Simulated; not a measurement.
# GeO₂ (singlet): PBE, BLYP, r2SCAN, B97M-V, PBE0, B3LYP, wB97M-V, B2PLYP over vertical spin and charge gaps, def2-QZVPP

Aim: run GeO₂ (singlet) with these functionals over vertical spin and charge gaps, and hold them against the top wave-function level at the same points.

Computed with an electronic-structure code, Gaussian basis. Level: def2-QZVPP, all electrons in the functionals, frozen cores in the correlation of double hybrids and RPA.

The runs, in order: PBE, BLYP, r2SCAN, B97M-V, PBE0, B3LYP, wB97M-V, B2PLYP, at charge 0, singlet; charge 0, triplet; charge 1, doublet.

6 further runs of the same task are left out: 1 that didn't finish, 5 set aside as unsound or not needed.

## 1. What is computed

The geometry is a PBE0/def2-TZVP stationary point (not a proven minimum). No spin-orbit coupling is included. The filled d shell of Ge may be among the frozen orbitals whatever the setting's name suggests; the logs give the count.

3 atoms, charge 0, spin multiplicity 1.

Atoms are counted from 1 here; the program's logs count them from 0.

Bond lengths: Ge1–O2 1.673 Å, O2–O3 1.292 Å. Angles: Ge1–O2–O3 180.0°.

No dispersion term is added; B97M-V, wB97M-V hold VV10 nonlocal correlation. B3LYP takes the VWN-RPA correlation.

The geometry shown and the zero of energy belong to the point charge 0, singlet. The yardstick, RCCSD(T), and other wave-function levels (R restricted, U unrestricted, valence and pair active spaces) come from earlier runs.

## 2. PBE, charge 0, singlet

Input file in.yaml:

```yaml
crystal:
  periodic: [false, false, false]
  atoms:
    - {symbol: Ge, position_ang: [0.000000, 0.000000, 1.545900]}
    - {symbol: O, position_ang: [0.000000, 0.000000, -0.127100]}
    - {symbol: O, position_ang: [0.000000, 0.000000, -1.418800]}
basis:
  gaussian: {orbitals: "def2-QZVPP.json"}
magnetization: {spin_polarized: true, initial_magnetization: 0}
hamiltonian: {xc: {name: PBE}}
output: {orbitals: {seedname: orbitals}}
```

Started as:

```
dft run in.yaml --threads 1 --pin off --events-out ev --progress --plain --max-ram 2393MiB
```

Standard output:

```text
Functional definition: PBE
  name "PBE"
  cite "Perdew, Burke & Ernzerhof, Phys. Rev. Lett. 77, 3865 (1996) doi:10.1103/PhysRevLett.77.3865"
  parent pbe
  parameter kappa = 0.804
  parameter beta = 0.06672455060314922
  exchange = pbe_x(kappa = kappa, mu = beta*pi^2/3)
  correlation = pbe_c(beta = beta)
857 factors; their error is unknown
mean field evaluation 1: about -60586.4810 eV, gradient 5.4e1 eV
mean field evaluation 2: about -60315.4380 eV, gradient 2.2e2 eV
mean field evaluation 4: about -60596.4829 eV, gradient 3.2e1 eV
mean field evaluation 8: about -60599.5940 eV, gradient 2.8e0 eV
mean field evaluation 16: about -60599.6166 eV, gradient 5.8e-4 eV
mean field -60599.61662649 eV, -2226.9948351282 hartree, gradient 1.2e-5 eV, S^2 0.000000; 2 other end points of the search recorded, 0 dependent functions left out
reference -60599.61665858 eV, -2226.9948363072 hartree; 24, 24 occupied and 179, 179 virtual orbitals, 857 factors
Total energy: -60599.61665858 eV, -2226.9948363072 hartree
```

Wall time 8 s (1 thread of Arm Neoverse V1, shared host).

From the report: ⟨S²⟩ of the determinant 0.000 (pure singlet: 0.00).

## 3. PBE, charge 0, triplet

Changes to in.yaml since step 2:

```diff
@@ -8,3 +8,3 @@
   gaussian: {orbitals: "def2-QZVPP.json"}
-magnetization: {spin_polarized: true, initial_magnetization: 0}
+magnetization: {spin_polarized: true, initial_magnetization: 2}
 hamiltonian: {xc: {name: PBE}}
```

Launched as before.

Standard output, shortened:

```text
Functional definition: PBE
  name "PBE"
  cite "Perdew, Burke & Ernzerhof, Phys. Rev. Lett. 77, 3865 (1996) doi:10.1103/PhysRevLett.77.3865"
  parent pbe
[...]
857 factors; their error is unknown
[...]
mean field -60597.70158346 eV, -2226.9244585947 hartree, gradient 5.1e-6 eV, S^2 2.005047; 7 other end points of the search recorded, 0 dependent functions left out
reference -60597.70161796 eV, -2226.9244598625 hartree; 25, 23 occupied and 178, 180 virtual orbitals, 857 factors
Total energy: -60597.70161796 eV, -2226.9244598625 hartree
```

Wall time 34 s (1 thread of Arm Neoverse V1, shared host); peak memory 0.43 GiB.

From the report: ⟨S²⟩ of the determinant 2.005 (pure triplet: 2.00).

From charge 0, singlet: +44.2 kcal/mol.

## 4. PBE, charge 1, doublet

Changes to in.yaml since step 3:

```diff
@@ -8,3 +8,4 @@
   gaussian: {orbitals: "def2-QZVPP.json"}
-magnetization: {spin_polarized: true, initial_magnetization: 2}
+total_charge: 1
+magnetization: {spin_polarized: true, initial_magnetization: 1}
 hamiltonian: {xc: {name: PBE}}
```

Same command.

Standard output:

```text
Functional definition: PBE
  name "PBE"
  cite "Perdew, Burke & Ernzerhof, Phys. Rev. Lett. 77, 3865 (1996) doi:10.1103/PhysRevLett.77.3865"
  parent pbe
  parameter kappa = 0.804
  parameter beta = 0.06672455060314922
  exchange = pbe_x(kappa = kappa, mu = beta*pi^2/3)
  correlation = pbe_c(beta = beta)
857 factors; their error is unknown
mean field evaluation 1: about -60541.3782 eV, gradient 1.0e2 eV
mean field evaluation 2: about -59892.8981 eV, gradient 2.7e2 eV
mean field evaluation 4: about -60582.4768 eV, gradient 4.3e1 eV
mean field evaluation 8: about -60590.8184 eV, gradient 1.1e0 eV
mean field evaluation 16: about -60590.8123 eV, gradient 1.2e-3 eV
mean field evaluation 32: about -60586.4494 eV, gradient 2.6e-3 eV
mean field -60590.81233414 eV, -2226.6712833521 hartree, gradient 7.5e-5 eV, S^2 0.755171; 3 other end points of the search recorded, 0 dependent functions left out
reference -60590.81236735 eV, -2226.6712845724 hartree; 24, 23 occupied and 179, 180 virtual orbitals, 857 factors
Total energy: -60590.81236735 eV, -2226.6712845724 hartree
```

Run time: 19 s. Hardware: 1 thread of Arm Neoverse V1, shared host; peak memory 0.38 GiB.

From the report: ⟨S²⟩ of the determinant 0.755 (pure doublet: 0.75).

From charge 0, singlet: +203.0 kcal/mol.

## 5. BLYP, charge 0, singlet

Changes to in.yaml since step 4:

```diff
@@ -8,5 +8,3 @@
   gaussian: {orbitals: "def2-QZVPP.json"}
-total_charge: 1
-magnetization: {spin_polarized: true, initial_magnetization: 1}
-hamiltonian: {xc: {name: PBE}}
-output: {orbitals: {seedname: orbitals}}
+magnetization: {spin_polarized: true, initial_magnetization: 0}
+hamiltonian: {xc: {name: BLYP}}
```

The command is unchanged.

Standard output:

```text
Functional definition: BLYP
  name "BLYP"
  cite "Becke, Phys. Rev. A 38, 3098 (1988) doi:10.1103/PhysRevA.38.3098"
  cite "Lee, Yang & Parr, Phys. Rev. B 37, 785 (1988) doi:10.1103/PhysRevB.37.785"
  parameter beta = 0.0042
  parameter a = 0.04918
  parameter b = 0.132
  parameter c = 0.2533
  parameter d = 0.349
  exchange = b88_x(beta = beta)
  correlation = lyp_c(a = a, b = b, c = c, d = d)
857 factors; their error is unknown
mean field evaluation 1: about -60599.6696 eV, gradient 5.7e1 eV
mean field evaluation 2: about -60305.0126 eV, gradient 2.2e2 eV
mean field evaluation 4: about -60609.2013 eV, gradient 3.8e1 eV
mean field evaluation 8: about -60613.7180 eV, gradient 3.5e0 eV
mean field evaluation 16: about -60613.7618 eV, gradient 3.6e-3 eV
mean field -60613.76180262 eV, -2227.5146607629 hartree, gradient 3.5e-5 eV, S^2 0.000000; 2 other end points of the search recorded, 0 dependent functions left out
reference -60613.76207256 eV, -2227.5146706831 hartree; 24, 24 occupied and 179, 179 virtual orbitals, 857 factors
Total energy: -60613.76207256 eV, -2227.5146706831 hartree
```

It took 8.5 s on 1 thread of Arm Neoverse V1, shared host.

From the report: ⟨S²⟩ of the determinant 0.000 (pure singlet: 0.00).

## 6. BLYP, charge 0, triplet

Changes to in.yaml since step 5:

```diff
@@ -8,3 +8,3 @@
   gaussian: {orbitals: "def2-QZVPP.json"}
-magnetization: {spin_polarized: true, initial_magnetization: 0}
+magnetization: {spin_polarized: true, initial_magnetization: 2}
 hamiltonian: {xc: {name: BLYP}}
```

Same command.

Standard output, shortened:

```text
Functional definition: BLYP
  name "BLYP"
  cite "Becke, Phys. Rev. A 38, 3098 (1988) doi:10.1103/PhysRevA.38.3098"
  cite "Lee, Yang & Parr, Phys. Rev. B 37, 785 (1988) doi:10.1103/PhysRevB.37.785"
[...]
857 factors; their error is unknown
[...]
mean field -60611.80228937 eV, -2227.4426499792 hartree, gradient 9.8e-6 eV, S^2 2.004804; 10 other end points of the search recorded, 0 dependent functions left out
reference -60611.80255511 eV, -2227.4426597450 hartree; 25, 23 occupied and 178, 180 virtual orbitals, 857 factors
Total energy: -60611.80255511 eV, -2227.4426597450 hartree
```

Wall time 44 s (1 thread of Arm Neoverse V1, shared host); peak memory 0.46 GiB.

From the report: ⟨S²⟩ of the determinant 2.005 (pure triplet: 2.00).

From charge 0, singlet: +45.2 kcal/mol.

## 7. BLYP, charge 1, doublet

Changes to in.yaml since step 6:

```diff
@@ -8,3 +8,4 @@
   gaussian: {orbitals: "def2-QZVPP.json"}
-magnetization: {spin_polarized: true, initial_magnetization: 2}
+total_charge: 1
+magnetization: {spin_polarized: true, initial_magnetization: 1}
 hamiltonian: {xc: {name: BLYP}}
```

Launched as before.

Standard output:

```text
Functional definition: BLYP
  name "BLYP"
  cite "Becke, Phys. Rev. A 38, 3098 (1988) doi:10.1103/PhysRevA.38.3098"
  cite "Lee, Yang & Parr, Phys. Rev. B 37, 785 (1988) doi:10.1103/PhysRevB.37.785"
  parameter beta = 0.0042
  parameter a = 0.04918
  parameter b = 0.132
  parameter c = 0.2533
  parameter d = 0.349
  exchange = b88_x(beta = beta)
  correlation = lyp_c(a = a, b = b, c = c, d = d)
857 factors; their error is unknown
mean field evaluation 1: about -60553.4733 eV, gradient 1.1e2 eV
mean field evaluation 2: about -59888.5973 eV, gradient 2.7e2 eV
mean field evaluation 4: about -60593.5970 eV, gradient 5.1e1 eV
mean field evaluation 8: about -60605.0676 eV, gradient 5.9e-1 eV
mean field evaluation 16: about -60605.0563 eV, gradient 3.7e-3 eV
mean field evaluation 32: about -60604.8622 eV, gradient 7.3e0 eV
mean field -60605.05628937 eV, -2227.1947390517 hartree, gradient 8.3e-5 eV, S^2 0.755160; 4 other end points of the search recorded, 0 dependent functions left out
reference -60605.05654664 eV, -2227.1947485063 hartree; 24, 23 occupied and 179, 180 virtual orbitals, 857 factors
Total energy: -60605.05654664 eV, -2227.1947485063 hartree
```

Wall time 19 s (1 thread of Arm Neoverse V1, shared host); peak memory 0.38 GiB.

From the report: ⟨S²⟩ of the determinant 0.755 (pure doublet: 0.75).

From charge 0, singlet: +200.8 kcal/mol.

## 8. r2SCAN, charge 0, singlet

Changes to in.yaml since step 7:

```diff
@@ -8,4 +8,3 @@
   gaussian: {orbitals: "def2-QZVPP.json"}
-total_charge: 1
-magnetization: {spin_polarized: true, initial_magnetization: 1}
-hamiltonian: {xc: {name: BLYP}}
+magnetization: {spin_polarized: true, initial_magnetization: 0}
+hamiltonian: {xc: {name: r2SCAN}}
```

Launched as before.

Standard output, shortened:

```text
Functional definition: r2SCAN
  name "r2SCAN"
  cite "Furness, Kaplan, Ning, Perdew & Sun, J. Phys. Chem. Lett. 11, 8208 (2020) doi:10.1021/acs.jpclett.0c02405"
  cite "Furness, Kaplan, Ning, Perdew & Sun, J. Phys. Chem. Lett. 11, 9248 (2020) doi:10.1021/acs.jpclett.0c03077"
  parent r2scan
[...]
857 factors; their error is unknown
[...]
mean field -60609.40766277 eV, -2227.3546490747 hartree, gradient 5.4e-6 eV, S^2 0.000000; 2 other end points of the search recorded, 0 dependent functions left out
reference -60609.40767594 eV, -2227.3546495588 hartree; 24, 24 occupied and 179, 179 virtual orbitals, 857 factors
Total energy: -60609.40767594 eV, -2227.3546495588 hartree
```

It took 37 s on 1 thread of Arm Neoverse V1, shared host; peak memory 0.46 GiB.

From the report: ⟨S²⟩ of the determinant 0.000 (pure singlet: 0.00).

## 9. r2SCAN, charge 0, triplet

Changes to in.yaml since step 8:

```diff
@@ -8,3 +8,3 @@
   gaussian: {orbitals: "def2-QZVPP.json"}
-magnetization: {spin_polarized: true, initial_magnetization: 0}
+magnetization: {spin_polarized: true, initial_magnetization: 2}
 hamiltonian: {xc: {name: r2SCAN}}
```

Same command.

Standard output, shortened:

```text
Functional definition: r2SCAN
  name "r2SCAN"
  cite "Furness, Kaplan, Ning, Perdew & Sun, J. Phys. Chem. Lett. 11, 8208 (2020) doi:10.1021/acs.jpclett.0c02405"
  cite "Furness, Kaplan, Ning, Perdew & Sun, J. Phys. Chem. Lett. 11, 9248 (2020) doi:10.1021/acs.jpclett.0c03077"
  parent r2scan
[...]
857 factors; their error is unknown
[...]
mean field -60607.79727165 eV, -2227.2954682928 hartree, gradient 1.9e-5 eV, S^2 2.013659; 7 other end points of the search recorded, 0 dependent functions left out
reference -60607.79728489 eV, -2227.2954687793 hartree; 25, 23 occupied and 178, 180 virtual orbitals, 857 factors
Total energy: -60607.79728489 eV, -2227.2954687793 hartree
```

Wall time 92 s (1 thread of Arm Neoverse V1, shared host); peak memory 0.47 GiB.

From the report: ⟨S²⟩ of the determinant 2.014 (pure triplet: 2.00).

From charge 0, singlet: +37.1 kcal/mol.

## 10. r2SCAN, charge 1, doublet

Changes to in.yaml since step 9:

```diff
@@ -8,3 +8,4 @@
   gaussian: {orbitals: "def2-QZVPP.json"}
-magnetization: {spin_polarized: true, initial_magnetization: 2}
+total_charge: 1
+magnetization: {spin_polarized: true, initial_magnetization: 1}
 hamiltonian: {xc: {name: r2SCAN}}
```

The command is unchanged.

Standard output, shortened:

```text
Functional definition: r2SCAN
  name "r2SCAN"
  cite "Furness, Kaplan, Ning, Perdew & Sun, J. Phys. Chem. Lett. 11, 8208 (2020) doi:10.1021/acs.jpclett.0c02405"
  cite "Furness, Kaplan, Ning, Perdew & Sun, J. Phys. Chem. Lett. 11, 9248 (2020) doi:10.1021/acs.jpclett.0c03077"
  parent r2scan
[...]
857 factors; their error is unknown
[...]
mean field -60600.74191367 eV, -2227.0361886693 hartree, gradient 8.2e-5 eV, S^2 0.761181; 4 other end points of the search recorded, 0 dependent functions left out
reference -60600.74192605 eV, -2227.0361891242 hartree; 24, 23 occupied and 179, 180 virtual orbitals, 857 factors
Total energy: -60600.74192605 eV, -2227.0361891242 hartree
```

Wall time 47 s (1 thread of Arm Neoverse V1, shared host); peak memory 0.43 GiB.

From the report: ⟨S²⟩ of the determinant 0.761 (pure doublet: 0.75).

From charge 0, singlet: +199.8 kcal/mol.

## 11. B97M-V, charge 0, singlet

Changes to in.yaml since step 10:

```diff
@@ -8,4 +8,3 @@
   gaussian: {orbitals: "def2-QZVPP.json"}
-total_charge: 1
-magnetization: {spin_polarized: true, initial_magnetization: 1}
-hamiltonian: {xc: {name: r2SCAN}}
+magnetization: {spin_polarized: true, initial_magnetization: 0}
+hamiltonian: {xc: {name: B97M-V}}
```

Same command.

Standard output, shortened:

```text
Functional definition: B97M-V
  name "B97M-V"
  cite "Mardirossian & Head-Gordon, J. Chem. Phys. 142, 074111 (2015) doi:10.1063/1.4907719"
  cite "Becke, J. Chem. Phys. 107, 8554 (1997) doi:10.1063/1.475007"
  cite "Vydrov & Van Voorhis, J. Chem. Phys. 133, 244103 (2010) doi:10.1063/1.3521275"
  # Of w^i u^j: cxij and so on, Table III.
[...]
  gx(w, u) = cx00 + cx01*u + cx02*u^2 + (cx10 + cx11*u)*w
  gss(w, u) = css00 + css02*u^2 + css10*w + (css32*w^3 + css42*w^4)*u^2
  gos(w, u) = cos00 + cos01*u + cos03*u^3 + cos10*w + cos32*w^3*u^2
[...]
      + integral(e_c_pw_mod_opposite_spin*gos(b97_w_opposite, b97_u_opposite)) + vv10(b, c)
857 factors; their error is unknown
[...]
mean field -60599.47599244 eV, -2226.9896669219 hartree, gradient 9.8e-6 eV, S^2 0.000000; 2 other end points of the search recorded, 0 dependent functions left out
reference -60599.47603789 eV, -2226.9896685924 hartree; 24, 24 occupied and 179, 179 virtual orbitals, 857 factors
Total energy: -60599.47603789 eV, -2226.9896685924 hartree
```

Run time: 38 s. Hardware: 1 thread of Arm Neoverse V1, shared host; peak memory 0.49 GiB.

From the report: ⟨S²⟩ of the determinant 0.000 (pure singlet: 0.00).

## 12. B97M-V, charge 0, triplet

Changes to in.yaml since step 11:

```diff
@@ -8,3 +8,3 @@
   gaussian: {orbitals: "def2-QZVPP.json"}
-magnetization: {spin_polarized: true, initial_magnetization: 0}
+magnetization: {spin_polarized: true, initial_magnetization: 2}
 hamiltonian: {xc: {name: B97M-V}}
```

Launched as before.

Standard output, shortened:

```text
Functional definition: B97M-V
  name "B97M-V"
  cite "Mardirossian & Head-Gordon, J. Chem. Phys. 142, 074111 (2015) doi:10.1063/1.4907719"
  cite "Becke, J. Chem. Phys. 107, 8554 (1997) doi:10.1063/1.475007"
  cite "Vydrov & Van Voorhis, J. Chem. Phys. 133, 244103 (2010) doi:10.1063/1.3521275"
  # Of w^i u^j: cxij and so on, Table III.
[...]
  gx(w, u) = cx00 + cx01*u + cx02*u^2 + (cx10 + cx11*u)*w
  gss(w, u) = css00 + css02*u^2 + css10*w + (css32*w^3 + css42*w^4)*u^2
  gos(w, u) = cos00 + cos01*u + cos03*u^3 + cos10*w + cos32*w^3*u^2
[...]
      + integral(e_c_pw_mod_opposite_spin*gos(b97_w_opposite, b97_u_opposite)) + vv10(b, c)
857 factors; their error is unknown
[...]
mean field -60597.86285427 eV, -2226.9303851877 hartree, gradient 4.9e-6 eV, S^2 2.008475; 7 other end points of the search recorded, 0 dependent functions left out
reference -60597.86290137 eV, -2226.9303869187 hartree; 25, 23 occupied and 178, 180 virtual orbitals, 857 factors
Total energy: -60597.86290137 eV, -2226.9303869187 hartree
```

Run time: 2.1 min. Hardware: 1 thread of Arm Neoverse V1, shared host; peak memory 0.54 GiB.

From the report: ⟨S²⟩ of the determinant 2.008 (pure triplet: 2.00).

From charge 0, singlet: +37.2 kcal/mol.

## 13. B97M-V, charge 1, doublet

Changes to in.yaml since step 12:

```diff
@@ -8,3 +8,4 @@
   gaussian: {orbitals: "def2-QZVPP.json"}
-magnetization: {spin_polarized: true, initial_magnetization: 2}
+total_charge: 1
+magnetization: {spin_polarized: true, initial_magnetization: 1}
 hamiltonian: {xc: {name: B97M-V}}
```

Launched as before.

Standard output, shortened:

```text
Functional definition: B97M-V
  name "B97M-V"
  cite "Mardirossian & Head-Gordon, J. Chem. Phys. 142, 074111 (2015) doi:10.1063/1.4907719"
  cite "Becke, J. Chem. Phys. 107, 8554 (1997) doi:10.1063/1.475007"
  cite "Vydrov & Van Voorhis, J. Chem. Phys. 133, 244103 (2010) doi:10.1063/1.3521275"
  # Of w^i u^j: cxij and so on, Table III.
[...]
  gx(w, u) = cx00 + cx01*u + cx02*u^2 + (cx10 + cx11*u)*w
  gss(w, u) = css00 + css02*u^2 + css10*w + (css32*w^3 + css42*w^4)*u^2
  gos(w, u) = cos00 + cos01*u + cos03*u^3 + cos10*w + cos32*w^3*u^2
[...]
      + integral(e_c_pw_mod_opposite_spin*gos(b97_w_opposite, b97_u_opposite)) + vv10(b, c)
857 factors; their error is unknown
[...]
mean field -60590.97370475 eV, -2226.6772136124 hartree, gradient 8.8e-5 eV, S^2 0.757709; 4 other end points of the search recorded, 0 dependent functions left out
reference -60590.97375378 eV, -2226.6772154142 hartree; 24, 23 occupied and 179, 180 virtual orbitals, 857 factors
Total energy: -60590.97375378 eV, -2226.6772154142 hartree
```

Run time: 65 s. Hardware: 1 thread of Arm Neoverse V1, shared host; peak memory 0.49 GiB.

From the report: ⟨S²⟩ of the determinant 0.758 (pure doublet: 0.75).

From charge 0, singlet: +196.1 kcal/mol.

## 14. PBE0, charge 0, singlet

Changes to in.yaml since step 13:

```diff
@@ -8,4 +8,4 @@
   gaussian: {orbitals: "def2-QZVPP.json"}
-total_charge: 1
-magnetization: {spin_polarized: true, initial_magnetization: 1}
-hamiltonian: {xc: {name: B97M-V}}
+magnetization: {spin_polarized: true, initial_magnetization: 0}
+hamiltonian: {xc: {name: PBE0}}
+output: {orbitals: {seedname: orbitals}}
```

The command is unchanged.

Standard output:

```text
Functional definition: PBE0
  name "PBE0"
  cite "Adamo & Barone, J. Chem. Phys. 110, 6158 (1999) doi:10.1063/1.478522"
  cite "Perdew, Burke & Ernzerhof, Phys. Rev. Lett. 77, 3865 (1996) doi:10.1103/PhysRevLett.77.3865"
  parent pbe
  parameter a = 0.25
  parameter kappa = 0.804
  parameter beta = 0.06672455060314922
  exchange = (1 - a)*pbe_x(kappa = kappa, mu = beta*pi^2/3) + a*exact_x
  correlation = pbe_c(beta = beta)
904 factors; their error is unknown
mean field evaluation 1: about -60589.7660 eV, gradient 4.6e1 eV
mean field evaluation 2: about -60431.3277 eV, gradient 1.6e2 eV
mean field evaluation 4: about -60595.4261 eV, gradient 3.4e1 eV
mean field evaluation 8: about -60599.7101 eV, gradient 1.8e-1 eV
mean field evaluation 16: about -60599.8551 eV, gradient 6.2e-4 eV
mean field evaluation 32: about -60599.8546 eV, gradient 5.4e-2 eV
mean field -60599.85512940 eV, -2227.0035999482 hartree, gradient 7.9e-6 eV, S^2 0.000000; 2 other end points of the search recorded, 0 dependent functions left out
reference -60599.85515383 eV, -2227.0036008463 hartree; 24, 24 occupied and 179, 179 virtual orbitals, 904 factors
Total energy: -60599.85515383 eV, -2227.0036008463 hartree
```

Run time: 36 s. Hardware: 1 thread of Arm Neoverse V1, shared host; peak memory 0.68 GiB.

From the report: ⟨S²⟩ of the determinant 0.000 (pure singlet: 0.00).

## 15. PBE0, charge 0, triplet

Changes to in.yaml since step 14:

```diff
@@ -8,3 +8,3 @@
   gaussian: {orbitals: "def2-QZVPP.json"}
-magnetization: {spin_polarized: true, initial_magnetization: 0}
+magnetization: {spin_polarized: true, initial_magnetization: 2}
 hamiltonian: {xc: {name: PBE0}}
```

The command is unchanged.

Standard output:

```text
Functional definition: PBE0
  name "PBE0"
  cite "Adamo & Barone, J. Chem. Phys. 110, 6158 (1999) doi:10.1063/1.478522"
  cite "Perdew, Burke & Ernzerhof, Phys. Rev. Lett. 77, 3865 (1996) doi:10.1103/PhysRevLett.77.3865"
  parent pbe
  parameter a = 0.25
  parameter kappa = 0.804
  parameter beta = 0.06672455060314922
  exchange = (1 - a)*pbe_x(kappa = kappa, mu = beta*pi^2/3) + a*exact_x
  correlation = pbe_c(beta = beta)
904 factors; their error is unknown
mean field evaluation 1: about -60596.4660 eV, gradient 2.5e1 eV
mean field evaluation 2: about -60589.9685 eV, gradient 4.6e1 eV
mean field evaluation 4: about -60598.3852 eV, gradient 1.1e0 eV
mean field evaluation 8: about -60598.3894 eV, gradient 1.1e-1 eV
mean field evaluation 16: about -60598.5350 eV, gradient 7.3e-4 eV
mean field -60598.53495159 eV, -2226.9550843087 hartree, gradient 2.3e-5 eV, S^2 2.009348; 1 other end points of the search recorded, 0 dependent functions left out
reference -60598.53497735 eV, -2226.9550852555 hartree; 25, 23 occupied and 178, 180 virtual orbitals, 904 factors
Total energy: -60598.53497735 eV, -2226.9550852555 hartree
```

Run time: 18 s. Hardware: 1 thread of Arm Neoverse V1, shared host; peak memory 0.47 GiB.

From the report: ⟨S²⟩ of the determinant 2.009 (pure triplet: 2.00).

From charge 0, singlet: +30.4 kcal/mol.

(Continued in part 2 of 2.)
